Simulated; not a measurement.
# Co2Ge: a sublattice displacement scan, part 2 of 2

Aim: for Co2Ge, measure how stiffly every Co atom is held.

DFT PBEsol, scalar-relativistic, plane waves, PAW.

### 6 x = -0.150 Å

File input.yaml:

```yaml
crystal:
  lattice:
    - [3.9474182888, 0.0, 0.0]
    - [-1.9737091444, 3.4185645174, 0.0]
    - [0.0, 0.0, 4.9315108733]
  atoms:
    - { symbol: Co, position: [0.6447276336, 0.2894552672, 0.25] }
    - { symbol: Co, position: [-0.0219390331, -0.0438780661, 0.5] }
    - { symbol: Co, position: [-0.0219390331, -0.0438780661, 0.0] }
    - { symbol: Co, position: [0.3113943003, 0.6227886005, 0.75] }
    - { symbol: Ge, position: [0.3333333333, 0.6666666667, 0.25] }
    - { symbol: Ge, position: [0.6666666667, 0.3333333333, 0.75] }
basis:
  ecutwfc: 420
kpoints:
  mp_grid: { grid: [12, 12, 10] }
hamiltonian:
  xc: pbesol
scf:
  occupations: { method: gaussian, width: 0.15 }
output:
  forces: true
  stress: true
  eigenvalues: true
```

Run with:

```sh
$ dft run input.yaml --threads 1 --pin off --max-ram 2560MiB --backend cpu --events-out ev --progress --plain --runs-dir out
```

Standard output:

```text
Warning: RAYON_NUM_THREADS=1 ignored (pool sized by the plan → 1); use --threads N
Engine: dft, x86_64-unknown-linux-gnu
Pseudopotentials: kind: paw
Pseudopotential: Co, paw, valence charge 17, recommended cutoff 420 eV (normal), Co.paw
Pseudopotential: Ge, paw, valence charge 14, recommended cutoff 420 eV (normal), Ge.paw
Functional definition: PBEsol
  exchange = pbesol_x
  correlation = pbesol_c
Crystal: 6 atoms, lattice volume = 66.548 Å³
Basis set: ecut = 420 eV, 1313 PW (Γ), exchange–correlation on 54×54×72 points (8 copies of the dense FFT grid, shifted against one another)
Bands: 58, of which v1, the nominal top of the filled ones, is band 48 counted from 1 (47 counted from 0)
Symmetry: 4 space group operations
Space group: Amm2 (ITA 38), of the structure as read, at distance tolerance 4.1e-5 Å
k-points: 258 of 1440 (time reversal used)
Non-local potential: Co, projectors of the file, l = 0: 3, l = 1: 2, l = 2: 3, l = 3: 1
Non-local potential: Ge, projectors of the file, l = 0: 2, l = 1: 2, l = 2: 3, l = 3: 1
PAW form: soft (Blöchl's): semilocal exchange-correlation on the pseudo side does not see the compensation charge
PAW frozen core: Co, regenerated for the run's functional, and the local potential with it (the file was generated under x = pbe(κ = 0.804, μ = 0.2195149727645171), c = pbe(β = 0.06672455060314922))
PAW frozen core: Ge, regenerated for the run's functional, and the local potential with it (the file was generated under x = pbe(κ = 0.804, μ = 0.2195149727645171), c = pbe(β = 0.06672455060314922))
PAW one-centre angular grid: Co, 590 points (default); XC on 64 Gauss nodes
PAW one-centre angular grid: Ge, 590 points (default); XC on 64 Gauss nodes
Initial density: superposition of atomic densities (neutral atoms: chi_scale 0, normalization atom), corrected by the library's trained network
Initial wavefunctions: pseudopotential atomic-orbital guess
Functional: x = pbesol(κ = 0.804, μ = 0.12345679012345678), c = pbesol(β = 0.046)
SCF iter   1: F=—  HF=-28879.671644 eV  |F-HF|=—  |Δ(HF+E_count)|=         —  Δρ=2.54e-2  dr2=2.39e-1  ethr=1.77e-3  ⟨swp⟩=5.5  Hψ=47461  notcnv=0  defer=50
preconditioner: auto → Kerker (q_TF=auto, 2.900 Å⁻¹)  [metal: Δε(μ)=0.004 eV  Ē_g=13.682 eV  σ=0.150 eV  W_gap=0.02  n_scr=22 (ndim 8)  ℏωp=36.4 eV  f_vac=0.000  D(μ)=5.84/eV (n_scr^D=72)]
SCF iter   2: F=—  HF=-28879.638038 eV  |F-HF|=—  |Δ(HF+E_count)|=   3.36e-2  Δρ=7.68e-3  dr2=2.68e-2  ethr=2.49e-4  ⟨swp⟩=2.9  Hψ=23480  notcnv=0  defer=599
SCF iter   3: F=—  HF=-28879.634854 eV  |F-HF|=—  |Δ(HF+E_count)|=   3.18e-3  Δρ=2.05e-3  dr2=2.58e-3  ethr=2.79e-5  ⟨swp⟩=1.1  Hψ=14314  notcnv=0  defer=599
SCF iter   4: F=—  HF=-28879.634502 eV  |F-HF|=—  |Δ(HF+E_count)|=   3.52e-4  Δρ=4.53e-4  dr2=1.32e-4  ethr=2.69e-6  ⟨swp⟩=2.3  Hψ=21133  notcnv=0  defer=599
SCF iter   5: F=—  HF=-28879.634508 eV  |F-HF|=—  |Δ(HF+E_count)|=   5.96e-6  Δρ=2.69e-4  dr2=2.42e-5  ethr=1.37e-7  ⟨swp⟩=2.0  Hψ=22359  notcnv=0  defer=599
SCF iter   6: F=—  HF=-28879.634478 eV  |F-HF|=—  |Δ(HF+E_count)|=   3.00e-5  Δρ=8.73e-5  dr2=4.15e-6  ethr=2.52e-8  ⟨swp⟩=2.0  Hψ=20523  notcnv=0  defer=599
SCF iter   7: F=—  HF=-28879.634477 eV  |F-HF|=—  |Δ(HF+E_count)|=   8.50e-7  Δρ=3.73e-5  dr2=1.15e-6  ethr=4.32e-9  ⟨swp⟩=2.0  Hψ=21356  notcnv=0  defer=599
SCF iter   8: F=-28879.634476 eV  HF=-28879.634476 eV  |F-HF|=8.57e-8  |Δ(HF+E_count)|=   2.39e-7  Δρ=1.35e-5  dr2=9.04e-8  ethr=1.04e-10  ⟨swp⟩=7.2  Hψ=64739  notcnv=0
SCF 1 converged in 8 iterations: F = -28879.634476 eV  dr2 = 9.04e-8
SCF converged after 8 iterations
Free energy (F): -28879.634476 eV
Harris-Foulkes:  -28879.634476 eV  (|F-HF|=8.57e-8)
Internal energy: -28879.566076 eV  (E = F + TS)
E sigma→0 (E₀):  -28879.600276 eV
Entropy (-TS):   -0.068400 eV (-11.400 meV/atom)
Fermi energy:    18.741301 eV
--- Per-component energies (eV) ---
  E_band       = -960.916064
  E_kinetic    = 2057.489758
  E_local      = -15044.588038  (includes V_loc(G=0)·N_el)
  E_nonlocal   = 2685.344432
  E_hartree    = 6449.912957
  E_xc         = -786.486350
  E_vxc        = -955.079618  (∫ρ·V_xc dr)
  E_paw        = -9904.725655  (= ΣΔE_a)
  E_vpaw       = -2603.917938  (= ΣTr[D̂ρ^β])
  E_aug_tail   = 0.000968  (compensation charges beyond the density's cutoff)
  E_ewald      = -14339.103696
  E_core_change = 2.589549  (= ΣΔE_core)
  E_smearing   = -0.068400  (= −TS)
  E_closure    = 0.000000  (closes the sum)
  Σ components = -28879.634476   (vs F -28879.634476, Δ=0.00e0)
--- Forces (eV/Å), atoms counted from 1 ---
  atom   1  Co     0.00000000     1.95458967     0.00000000
  atom   2  Co     0.00000000     0.45358050    -0.01732143
  atom   3  Co     0.00000000     0.45358050     0.01732143
  atom   4  Co     0.00000000     1.15771192     0.00000000
  atom   5  Ge     0.00000000    -2.28813618     0.00000000
  atom   6  Ge     0.00000000    -1.73143325     0.00000000
  max |Σ_I F_I| component: 1.07e-4 eV/Å
--- Stress (GPa, compression-positive) ---
        1.995760       0.000000       0.000000
        0.000000       5.004326       0.000000
        0.000000       0.000000       0.306760
  P = ⅓ Tr σ = 2.4356 GPa (24.356 kbar)
--- Band table (eV; the first three rows and the last of 258) ---
  k-point 0: bands = ["-75.5738", "-75.5557", "-75.5394", "-75.5351", "-39.2256", "-39.0863", "-39.0798", "-39.0644", "-39.0530", "-39.0081", "-39.0011", "-38.9972", "-38.9198", "-38.9174", "-38.9062", "-38.9028", "-5.6985", "-5.6887", "-5.6699", "-5.6640", "-5.6359", "-5.6323", "-5.6321", "-5.6301", "-5.6296", "-5.6235", "5.8405", "10.0213", "12.6381", "14.0487", "14.0887", "15.3188", "15.4008", "15.5350", "15.6956", "15.7368", "16.0799", "16.0994", "17.5616", "17.5668", "17.7630", "18.2471", "18.2695", "18.3272", "18.3440", "18.5792", "19.0498", "19.0504", "19.7835", "21.6022", "22.3034", "22.3973", "22.3983", "22.6592", "22.6599", "23.8878", "24.0973", "24.4141"]
  k-point 1: bands = ["-75.5734", "-75.5561", "-75.5394", "-75.5353", "-39.2209", "-39.0861", "-39.0796", "-39.0660", "-39.0527", "-39.0116", "-39.0013", "-38.9975", "-38.9198", "-38.9173", "-38.9063", "-38.9029", "-5.6978", "-5.6884", "-5.6693", "-5.6635", "-5.6376", "-5.6338", "-5.6325", "-5.6299", "-5.6280", "-5.6225", "5.9022", "9.7815", "12.8398", "14.0627", "14.1079", "15.2209", "15.2786", "15.5211", "15.8059", "15.8327", "16.0856", "16.1041", "17.6018", "17.6069", "17.7076", "18.2444", "18.2671", "18.3281", "18.3451", "18.5596", "19.0186", "19.0192", "19.8916", "21.6187", "22.0984", "22.3336", "22.4585", "22.7044", "22.7555", "23.9650", "24.0352", "24.5352"]
  k-point 2: bands = ["-75.5720", "-75.5572", "-75.5391", "-75.5357", "-39.2073", "-39.0857", "-39.0792", "-39.0719", "-39.0518", "-39.0204", "-39.0019", "-38.9981", "-38.9195", "-38.9169", "-38.9064", "-38.9031", "-5.6960", "-5.6876", "-5.6676", "-5.6620", "-5.6417", "-5.6377", "-5.6317", "-5.6287", "-5.6261", "-5.6212", "6.0861", "9.2275", "13.2858", "14.1051", "14.1707", "15.0133", "15.0640", "15.5556", "15.9515", "15.9681", "16.1049", "16.1200", "17.5654", "17.7158", "17.7204", "18.2389", "18.2622", "18.3298", "18.3476", "18.4500", "18.9275", "18.9280", "20.2213", "21.6722", "21.7107", "22.4074", "22.5484", "22.8501", "22.9253", "23.8832", "23.8927", "24.9477"]
  k-point 257: bands = ["-75.5576", "-75.5573", "-75.5444", "-75.5444", "-39.1459", "-39.1408", "-39.0875", "-39.0728", "-39.0548", "-39.0483", "-38.9951", "-38.9799", "-38.9259", "-38.9223", "-38.9002", "-38.8935", "-5.6882", "-5.6818", "-5.6534", "-5.6526", "-5.6473", "-5.6427", "-5.6371", "-5.6336", "-5.6319", "-5.6308", "8.9405", "8.9839", "12.3492", "12.4504", "13.9601", "14.1329", "15.2080", "15.4103", "16.2840", "16.4276", "16.4418", "16.5321", "16.9642", "16.9946", "17.4919", "17.5152", "17.8426", "17.9375", "18.0733", "18.0892", "18.3020", "18.3306", "19.0534", "19.0549", "19.6109", "19.6340", "23.8821", "24.4455", "25.5322", "26.2821", "26.9260", "26.9451"]
```

Wall time 42 s (1 thread of Intel Xeon 6975P-C (Granite Rapids), shared host); peak memory 0.96 GiB.

### 7 At x = 0.075 Å

File input.yaml:

```yaml
crystal:
  lattice:
    - [3.9474182888, 0.0, 0.0]
    - [-1.9737091444, 3.4185645174, 0.0]
    - [0.0, 0.0, 4.9315108733]
  atoms:
    - { symbol: Co, position: [0.6776361832, 0.3552723664, 0.25] }
    - { symbol: Co, position: [0.0109695165, 0.0219390331, 0.5] }
    - { symbol: Co, position: [0.0109695165, 0.0219390331, 0.0] }
    - { symbol: Co, position: [0.3443028499, 0.6886056997, 0.75] }
    - { symbol: Ge, position: [0.3333333333, 0.6666666667, 0.25] }
    - { symbol: Ge, position: [0.6666666667, 0.3333333333, 0.75] }
basis:
  ecutwfc: 420
kpoints:
  mp_grid: { grid: [12, 12, 10] }
hamiltonian:
  xc: pbesol
scf:
  occupations: { method: gaussian, width: 0.15 }
output:
  forces: true
  stress: true
  eigenvalues: true
  write_density: true
  write_potential: true
  elf: true
  volumetric_format: npy
```

Run with:

```sh
$ dft run input.yaml --threads 1 --pin off --max-ram 2560MiB --backend cpu --events-out ev --progress --plain --runs-dir out
```

Standard output:

```text
[... 33 lines left out ...]
SCF 1 converged in 8 iterations: F = -28879.856539 eV  dr2 = 8.31e-8
SCF converged after 8 iterations
Free energy (F): -28879.856539 eV
Harris-Foulkes:  -28879.856539 eV  (|F-HF|=7.94e-8)
Internal energy: -28879.788179 eV  (E = F + TS)
E sigma→0 (E₀):  -28879.822359 eV
Entropy (-TS):   -0.068360 eV (-11.393 meV/atom)
Fermi energy:    18.748220 eV
--- Per-component energies (eV) ---
  E_band       = -959.929030
  E_kinetic    = 2056.682742
  E_local      = -15010.857492  (includes V_loc(G=0)·N_el)
  E_nonlocal   = 2684.735544
  E_hartree    = 6433.762320
  E_xc         = -786.264199
  E_vxc        = -954.799141  (∫ρ·V_xc dr)
  E_paw        = -9904.346799  (= ΣΔE_a)
  E_vpaw       = -2603.223228  (= ΣTr[D̂ρ^β])
  E_aug_tail   = 0.000873  (compensation charges beyond the density's cutoff)
  E_ewald      = -14356.090716
  E_core_change = 2.589549  (= ΣΔE_core)
  E_smearing   = -0.068360  (= −TS)
  E_closure    = -0.000000  (closes the sum)
  Σ components = -28879.856539   (vs F -28879.856539, Δ=0.00e0)
--- Forces (eV/Å), atoms counted from 1 ---
  atom   1  Co     0.00000000    -0.65273617     0.00000000
  atom   2  Co     0.00000000    -0.21921258     0.00214529
  atom   3  Co    -0.00000000    -0.21921258    -0.00214529
  atom   4  Co     0.00000000    -0.84707491     0.00000000
  atom   5  Ge     0.00000000     0.90149649     0.00000000
  atom   6  Ge     0.00000000     1.03678776     0.00000000
  max |Σ_I F_I| component: 4.80e-5 eV/Å
--- Stress (GPa, compression-positive) ---
        0.554547       0.000000       0.000000
        0.000000       1.288277       0.000000
        0.000000       0.000000       0.111808
  P = ⅓ Tr σ = 0.6515 GPa (6.515 kbar)
--- Band table (eV; the first three rows and the last of 258) ---
  k-point 0: bands = ["-75.5660", "-75.5468", "-75.5316", "-75.5283", "-39.2181", "-39.0588", "-39.0509", "-39.0496", "-39.0486", "-39.0027", "-39.0018", "-39.0015", "-38.9114", "-38.9107", "-38.8989", "-38.8980", "-5.6907", "-5.6816", "-5.6598", "-5.6584", "-5.6234", "-5.6223", "-5.6218", "-5.6212", "-5.6197", "-5.6182", "5.8486", "10.0564", "12.6424", "14.0597", "14.0697", "15.3848", "15.4201", "15.5009", "15.7375", "15.7479", "16.0954", "16.1004", "17.5759", "17.5772", "17.7662", "18.2715", "18.2771", "18.3567", "18.3610", "18.5838", "19.0602", "19.0604", "19.7883", "21.7049", "22.3258", "22.4311", "22.4559", "22.6166", "22.6167", "23.9250", "24.0048", "24.2139"]
  k-point 1: bands = ["-75.5655", "-75.5472", "-75.5315", "-75.5285", "-39.2134", "-39.0604", "-39.0506", "-39.0492", "-39.0483", "-39.0054", "-39.0031", "-39.0020", "-38.9111", "-38.9104", "-38.8991", "-38.8982", "-5.6899", "-5.6813", "-5.6593", "-5.6578", "-5.6262", "-5.6251", "-5.6216", "-5.6208", "-5.6175", "-5.6162", "5.9105", "9.8123", "12.8519", "14.0742", "14.0856", "15.2744", "15.2918", "15.5024", "15.8438", "15.8507", "16.0998", "16.1046", "17.6161", "17.6174", "17.7083", "18.2702", "18.2758", "18.3568", "18.3611", "18.5653", "19.0290", "19.0292", "19.8957", "21.7232", "22.0895", "22.4591", "22.4913", "22.6686", "22.6808", "23.9223", "23.9394", "24.4158"]
  k-point 2: bands = ["-75.5641", "-75.5484", "-75.5313", "-75.5288", "-39.1999", "-39.0659", "-39.0496", "-39.0483", "-39.0473", "-39.0146", "-39.0043", "-39.0032", "-38.9103", "-38.9096", "-38.8996", "-38.8988", "-5.6879", "-5.6805", "-5.6576", "-5.6561", "-5.6310", "-5.6298", "-5.6205", "-5.6196", "-5.6154", "-5.6141", "6.0949", "9.2515", "13.3187", "14.1186", "14.1356", "15.0563", "15.0701", "15.5403", "15.9914", "15.9959", "16.1144", "16.1186", "17.5615", "17.7302", "17.7314", "18.2678", "18.2735", "18.3569", "18.3615", "18.4572", "18.9380", "18.9381", "20.2257", "21.6927", "21.8213", "22.5255", "22.5637", "22.8370", "22.8556", "23.7757", "23.7792", "24.8991"]
  k-point 257: bands = ["-75.5488", "-75.5488", "-75.5373", "-75.5373", "-39.1345", "-39.1324", "-39.0653", "-39.0625", "-39.0369", "-39.0279", "-38.9970", "-38.9863", "-38.9175", "-38.9159", "-38.8918", "-38.8884", "-5.6777", "-5.6765", "-5.6435", "-5.6428", "-5.6389", "-5.6376", "-5.6271", "-5.6244", "-5.6208", "-5.6204", "8.9655", "8.9878", "12.3834", "12.4354", "14.0022", "14.0883", "15.2714", "15.3746", "16.3445", "16.4197", "16.4749", "16.5184", "16.9800", "16.9959", "17.5083", "17.5213", "17.8904", "17.9393", "18.0801", "18.0876", "18.3160", "18.3300", "19.0552", "19.0578", "19.6188", "19.6304", "24.0296", "24.3141", "25.7416", "26.1292", "26.9097", "26.9115"]
```

It took 57 s on 1 thread of Intel Xeon 6975P-C (Granite Rapids), shared host; peak memory 0.94 GiB.

The maps below are laid out on this run's own conventional cell (a, b, c = 4.932, 3.947, 6.837 Å).

Density in a lattice plane of the grid's cell (edges 4.93 and 6.84 Å, at 0.000 of the third edge), which holds Co and Ge.

Values in e/Å³, 12 rows by 8 columns:
```
 8.46  1.13  0.30  1.12  8.40  1.21  0.31  1.21
 0.40  0.32  0.29  0.32  0.40  0.37  0.38  0.37
 0.29  0.72  3.36  0.72  0.29  0.67  3.49  0.67
 0.40  3.07 48.92  3.12  0.36  1.84 50.30  1.76
 0.28  1.16  8.13  1.16  0.28  0.64  2.91  0.64
 0.19  0.36  0.61  0.36  0.19  0.30  0.46  0.30
 0.27  0.66  2.94  0.66  0.27  0.67  3.04  0.67
 0.40  1.76 50.30  1.84  0.35  3.14 48.96  3.09
 0.29  0.65  3.48  0.65  0.29  1.20  8.97  1.20
 0.29  0.30  0.35  0.30  0.28  0.32  0.38  0.32
 3.20  0.72  0.28  0.72  3.19  0.67  0.28  0.67
53.84  3.16  0.37  3.07 53.16  3.07  0.37  3.15
```
Columns run along the first of these edges and rows up along the second, over one cell in 8 and 12 even steps from the bottom left corner. Atoms in the plane (fractional): Co at (0.75, 0.32), Co at (0.50, 0.99), Co at (0.00, 0.99), Co at (0.25, 0.66), Ge at (0.75, 0.67), Ge at (0.25, 0.33).

ELF in the same plane.

Values, 12 rows by 8 columns:
```
0.61 0.19 0.30 0.19 0.61 0.23 0.30 0.23
0.19 0.27 0.23 0.27 0.19 0.31 0.42 0.31
0.36 0.18 0.38 0.18 0.36 0.34 0.18 0.34
0.35 0.37 0.98 0.38 0.34 0.22 0.13 0.21
0.31 0.20 0.62 0.20 0.31 0.33 0.17 0.33
0.26 0.33 0.35 0.33 0.26 0.37 0.42 0.37
0.32 0.35 0.19 0.35 0.32 0.16 0.37 0.16
0.35 0.21 0.13 0.22 0.34 0.38 0.97 0.37
0.34 0.33 0.17 0.33 0.34 0.21 0.62 0.22
0.23 0.34 0.41 0.34 0.23 0.28 0.18 0.28
0.36 0.19 0.30 0.19 0.36 0.15 0.31 0.15
0.98 0.36 0.29 0.37 0.97 0.37 0.29 0.36
```
Columns run along the first of these edges and rows up along the second, over one cell in 8 and 12 even steps from the bottom left corner. Atoms in the plane (fractional): Co at (0.75, 0.32), Co at (0.50, 0.99), Co at (0.00, 0.99), Co at (0.25, 0.66), Ge at (0.75, 0.67), Ge at (0.25, 0.33).

Both are smooth fields of the valence electrons: close to the nuclei they are not physical.

Maxima of ELF outside the ion cores: 0.46 beside Ge, off the lines to its neighbours, 1.2 Å from Ge.

### 8 The scan collected

The scan, with free energies counted from the undisturbed cell:

| x (Å) | ΔE (meV/cell) | force on the moved atoms (eV/Å) | pressure (GPa) |
| --- | --- | --- | --- |
| -0.300 | 1265.6 | 9.245 | 9.9 |
| -0.150 | 294.3 | 4.019 | 2.4 |
| 0.000 | 0.0 | 0.000 | 0.1 |
| 0.075 | 72.2 | -1.938 | 0.7 |
| 0.225 | 682.6 | -6.397 | 5.5 |

### 9 Results

The summary covers parts 1 to 2.

```
                                                        quantity                                       value
force constant along x, from the points at -0.150, 0 and 0.075 Å  26.16 eV/Å² for the 4 moved atoms together
```

In words: Near the site the force constant is 26.16 eV/Å² for the 4 atoms together, 6.54 on average. The step of 0.15 Å is wide, so anharmonic terms mix in. The undisturbed cell stays the lowest of the sampled points. The final runs have no spin polarisation, so no magnetic state was tried and one may lie lower.
